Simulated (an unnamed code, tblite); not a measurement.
**LiCp (C₅H₅Li): spin states and exact exchange**

Is the singlet the ground state of LiCp (C₅H₅Li)? Other spin states are computed and compared level by level.

The runs use the unnamed code, Gaussian basis; as each input shows.

The runs, in order: triplet, at the geometry of the singlet (GFN1-xTB, GFN2-xTB, PBE0-D4/def2-TZVP, PBE-D4/def2-TZVP, r2SCAN-D4/def2-TZVP); the singlet's energies come from earlier runs.

## Step 1: The structure

The singlet was relaxed beforehand with PBE0-D4/def2-SVP.

11 atoms, charge 0, spin multiplicity 1.

Bond lengths: Li1–C2 2.090 Å, Li1–C3 2.090 Å, Li1–C4 2.091 Å, Li1–C5 2.090 Å, Li1–C6 2.091 Å, C2–C3 1.418 Å, C2–C6 1.418 Å, C2–H7 1.091 Å, C3–C4 1.418 Å, C3–H8 1.091 Å, C4–C5 1.418 Å, C4–H9 1.091 Å, C5–C6 1.418 Å, C5–H10 1.091 Å, C6–H11 1.091 Å. Angles: C2–Li1–C3 39.6°, C2–Li1–C4 66.5°, C2–Li1–C5 66.6°, C2–Li1–C6 39.6°, C3–Li1–C4 39.6°, C3–Li1–C5 66.6°, C3–Li1–C6 66.5°, C4–Li1–C5 39.6°, C4–Li1–C6 66.5°, C5–Li1–C6 39.6°, Li1–C2–C3 70.2°, Li1–C2–C6 70.2°, Li1–C2–H7 126.3°, C3–C2–C6 108.0°, C3–C2–H7 126.0°, C6–C2–H7 126.0°, Li1–C3–C2 70.2°, Li1–C3–C4 70.2° and more.

## Step 2: Triplet at the fixed geometry, GFN1-xTB

Tight binding, by tblite at 300 K electronic temperature and without a spin-polarisation term:

```python
tblite.interface.Calculator('GFN1-xTB', numbers, positions, charge=0, uhf=2).singlepoint()
```

Energy -365.1008 eV.

## Step 3: Triplet at the fixed geometry, GFN2-xTB

Tight binding, by tblite at 300 K electronic temperature and without a spin-polarisation term:

```python
tblite.interface.Calculator('GFN2-xTB', numbers, positions, charge=0, uhf=2).singlepoint()
```

Energy -363.4485 eV.

## Step 4: Triplet at the fixed geometry, PBE0-D4/def2-TZVP

in.yaml

```yaml
crystal:
  periodic: [false, false, false]
  atoms:
    - {symbol: Li, position_ang: [-0.025400, 0.018779, -1.561371]}
    - {symbol: C, position_ang: [-0.910432, 0.785978, 0.169976]}
    - {symbol: C, position_ang: [0.469562, 1.110015, 0.151219]}
    - {symbol: C, position_ang: [1.203909, -0.102382, 0.125417]}
    - {symbol: C, position_ang: [0.277749, -1.175711, 0.126563]}
    - {symbol: C, position_ang: [-1.028961, -0.626668, 0.155333]}
    - {symbol: H, position_ang: [-1.735538, 1.498012, 0.212801]}
    - {symbol: H, position_ang: [0.892447, 2.115065, 0.177103]}
    - {symbol: H, position_ang: [2.290786, -0.193581, 0.127888]}
    - {symbol: H, position_ang: [0.527141, -2.237510, 0.130217]}
    - {symbol: H, position_ang: [-1.961253, -1.191986, 0.184865]}
basis:
  gaussian: {orbitals: def2-TZVP}
magnetization: {spin_polarized: true, initial_magnetization: 2}
hamiltonian: {xc: pbe0, dispersion: d4}
scf: {omitted_lower_state_checks: [starts]}
output: {orbitals: {seedname: orbitals}}
```

Started as:

```sh
> dft run in.yaml --threads 4 --pin off --events-out ev --progress --plain --max-ram 3916MiB
```

Output:

```text
Functional definition: PBE0
  name "PBE0"
  cite "Adamo & Barone, J. Chem. Phys. 110, 6158 (1999) doi:10.1063/1.478522"
  cite "Perdew, Burke & Ernzerhof, Phys. Rev. Lett. 77, 3865 (1996) doi:10.1103/PhysRevLett.77.3865"
  parent pbe
  parameter a = 0.25
  parameter kappa = 0.804
  parameter beta = 0.06672455060314922
  exchange = (1 - a)*pbe_x(kappa = kappa, mu = beta*pi^2/3) + a*exact_x
  correlation = pbe_c(beta = beta)
these checks for a lower state are left out or cut short: starts
1249 factors; their error is unknown
mean field evaluation 1: about -5447.6175 eV, gradient 5.2e1 eV
mean field evaluation 2: about -5416.0660 eV, gradient 8.9e1 eV
mean field evaluation 4: about -5460.8983 eV, gradient 1.7e1 eV
mean field evaluation 8: about -5462.5260 eV, gradient 7.0e-1 eV
mean field evaluation 16: about -5462.5275 eV, gradient 2.8e-3 eV
mean field evaluation 32: about -5462.5274 eV, gradient 5.2e-2 eV
mean field -5462.52763596 eV, -200.7441879872 hartree, gradient 7.1e-6 eV, S^2 2.021767; 0 other end points of the search recorded, 0 dependent functions left out
reference -5462.52769671 eV, -200.7441902197 hartree; 20, 18 occupied and 179, 181 virtual orbitals, 1249 factors
Total energy: -5462.70557339 eV, -200.7507270674 hartree
Checks for a lower state left out: starts
```

It took 28 s on 4 threads of Arm Neoverse V2, shared host; peak memory 0.78 GiB.

Report: HOMO -2.31 eV, LUMO -5.72 eV (over both spins; with the spin held, an empty level of the minority spin lies below the top filled one); ⟨S²⟩ 2.022 (pure: 2.00).

## Step 5: Triplet at the fixed geometry, PBE-D4/def2-TZVP

start.molden holds the orbitals of an earlier run on this state, given as this run's starting guess.

Changes to in.yaml since step 4:

```diff
@@ -15,5 +15,5 @@
 basis:
-  gaussian: {orbitals: def2-TZVP}
+  gaussian: {orbitals: def2-TZVP, initial_orbitals: start.molden}
 magnetization: {spin_polarized: true, initial_magnetization: 2}
-hamiltonian: {xc: pbe0, dispersion: d4}
+hamiltonian: {xc: pbe, dispersion: d4}
 scf: {omitted_lower_state_checks: [starts]}
```

Launched as before.

Output:

```text
Functional definition: PBE
  name "PBE"
  cite "Perdew, Burke & Ernzerhof, Phys. Rev. Lett. 77, 3865 (1996) doi:10.1103/PhysRevLett.77.3865"
  parent pbe
  parameter kappa = 0.804
  parameter beta = 0.06672455060314922
  exchange = pbe_x(kappa = kappa, mu = beta*pi^2/3)
  correlation = pbe_c(beta = beta)
these checks for a lower state are left out or cut short: starts
1249 factors; their error is unknown
mean field evaluation 1: about -5461.7142 eV, gradient 6.2e0 eV
mean field evaluation 2: about -5461.8103 eV, gradient 1.1e-1 eV
mean field evaluation 4: about -5461.7782 eV, gradient 4.4e-3 eV
mean field evaluation 8: about -5461.7782 eV, gradient 1.4e-2 eV
mean field evaluation 16: about -5461.7782 eV, gradient 3.2e-5 eV
mean field -5461.77818599 eV, -200.7166462088 hartree, gradient 8.0e-6 eV, S^2 2.009433; 0 other end points of the search recorded, 0 dependent functions left out
reference -5461.77826547 eV, -200.7166491297 hartree; 20, 18 occupied and 179, 181 virtual orbitals, 1249 factors
Total energy: -5461.99272896 eV, -200.7245305176 hartree
Checks for a lower state left out: starts
```

Wall time 17 s (4 threads of Arm Neoverse V2, shared host).

From the report: HOMO -1.78 eV, LUMO -6.76 eV (over both spins; with the spin held, an empty level of the minority spin lies below the top filled one); ⟨S²⟩ 2.009 (pure: 2.00).

## Step 6: Triplet at the fixed geometry, r2SCAN-D4/def2-TZVP

Changes to in.yaml since step 5:

```diff
@@ -17,3 +17,3 @@
 magnetization: {spin_polarized: true, initial_magnetization: 2}
-hamiltonian: {xc: pbe, dispersion: d4}
+hamiltonian: {xc: r2scan, dispersion: d4}
 scf: {omitted_lower_state_checks: [starts]}
```

Launched as before.

Output, cut to the lines that bear on the results:

```text
Functional definition: r2SCAN
  name "r2SCAN"
  cite "Furness, Kaplan, Ning, Perdew & Sun, J. Phys. Chem. Lett. 11, 8208 (2020) doi:10.1021/acs.jpclett.0c02405"
  cite "Furness, Kaplan, Ning, Perdew & Sun, J. Phys. Chem. Lett. 11, 9248 (2020) doi:10.1021/acs.jpclett.0c03077"
  parent r2scan
[...]
1249 factors; their error is unknown
[...]
mean field -5466.16295629 eV, -200.8777835454 hartree, gradient 6.9e-6 eV, S^2 2.030384; 0 other end points of the search recorded, 0 dependent functions left out
reference -5466.16299717 eV, -200.8777850478 hartree; 20, 18 occupied and 179, 181 virtual orbitals, 1249 factors
Total energy: -5466.21399871 eV, -200.8796593196 hartree
Checks for a lower state left out: starts
```

It took 29 s on 4 threads of Arm Neoverse V2, shared host; peak memory 0.61 GiB.

From the report: HOMO -1.79 eV, LUMO -6.39 eV (over both spins; with the spin held, an empty level of the minority spin lies below the top filled one); ⟨S²⟩ 2.030 (pure: 2.00).

## Step 7: Triplet less singlet, vertical

The singlet's energies are those of its earlier runs, whose logs aren't repeated here.

| level | triplet less singlet, vertical (kcal/mol) | time |
| --- | --- | --- |
| GFN1-xTB | +100.9 | – |
| GFN2-xTB | +80.2 | – |
| PBE-D4/def2-TZVP | +95.8 | 19 s |
| r2SCAN-D4/def2-TZVP | +95.2 | 33 s |
| PBE0-D4/def2-TZVP | +96.0 | 30 s |

Times add the two runs. Tight binding without a spin term can't rank spin states.

## Step 8: What came out

| quantity | value |
| --- | --- |
| triplet less singlet, vertical, functionals in def2-TZVP | +95.2 (r2SCAN-D4) to +96.0 kcal/mol (PBE0-D4) |

In words: All functionals put the triplet above the singlet, over a spread of 0.8 kcal/mol. The checks for a lower triplet were left out, so another state of that spin may lie lower. These are electronic energies, without zero-point motion, entropy or surroundings.
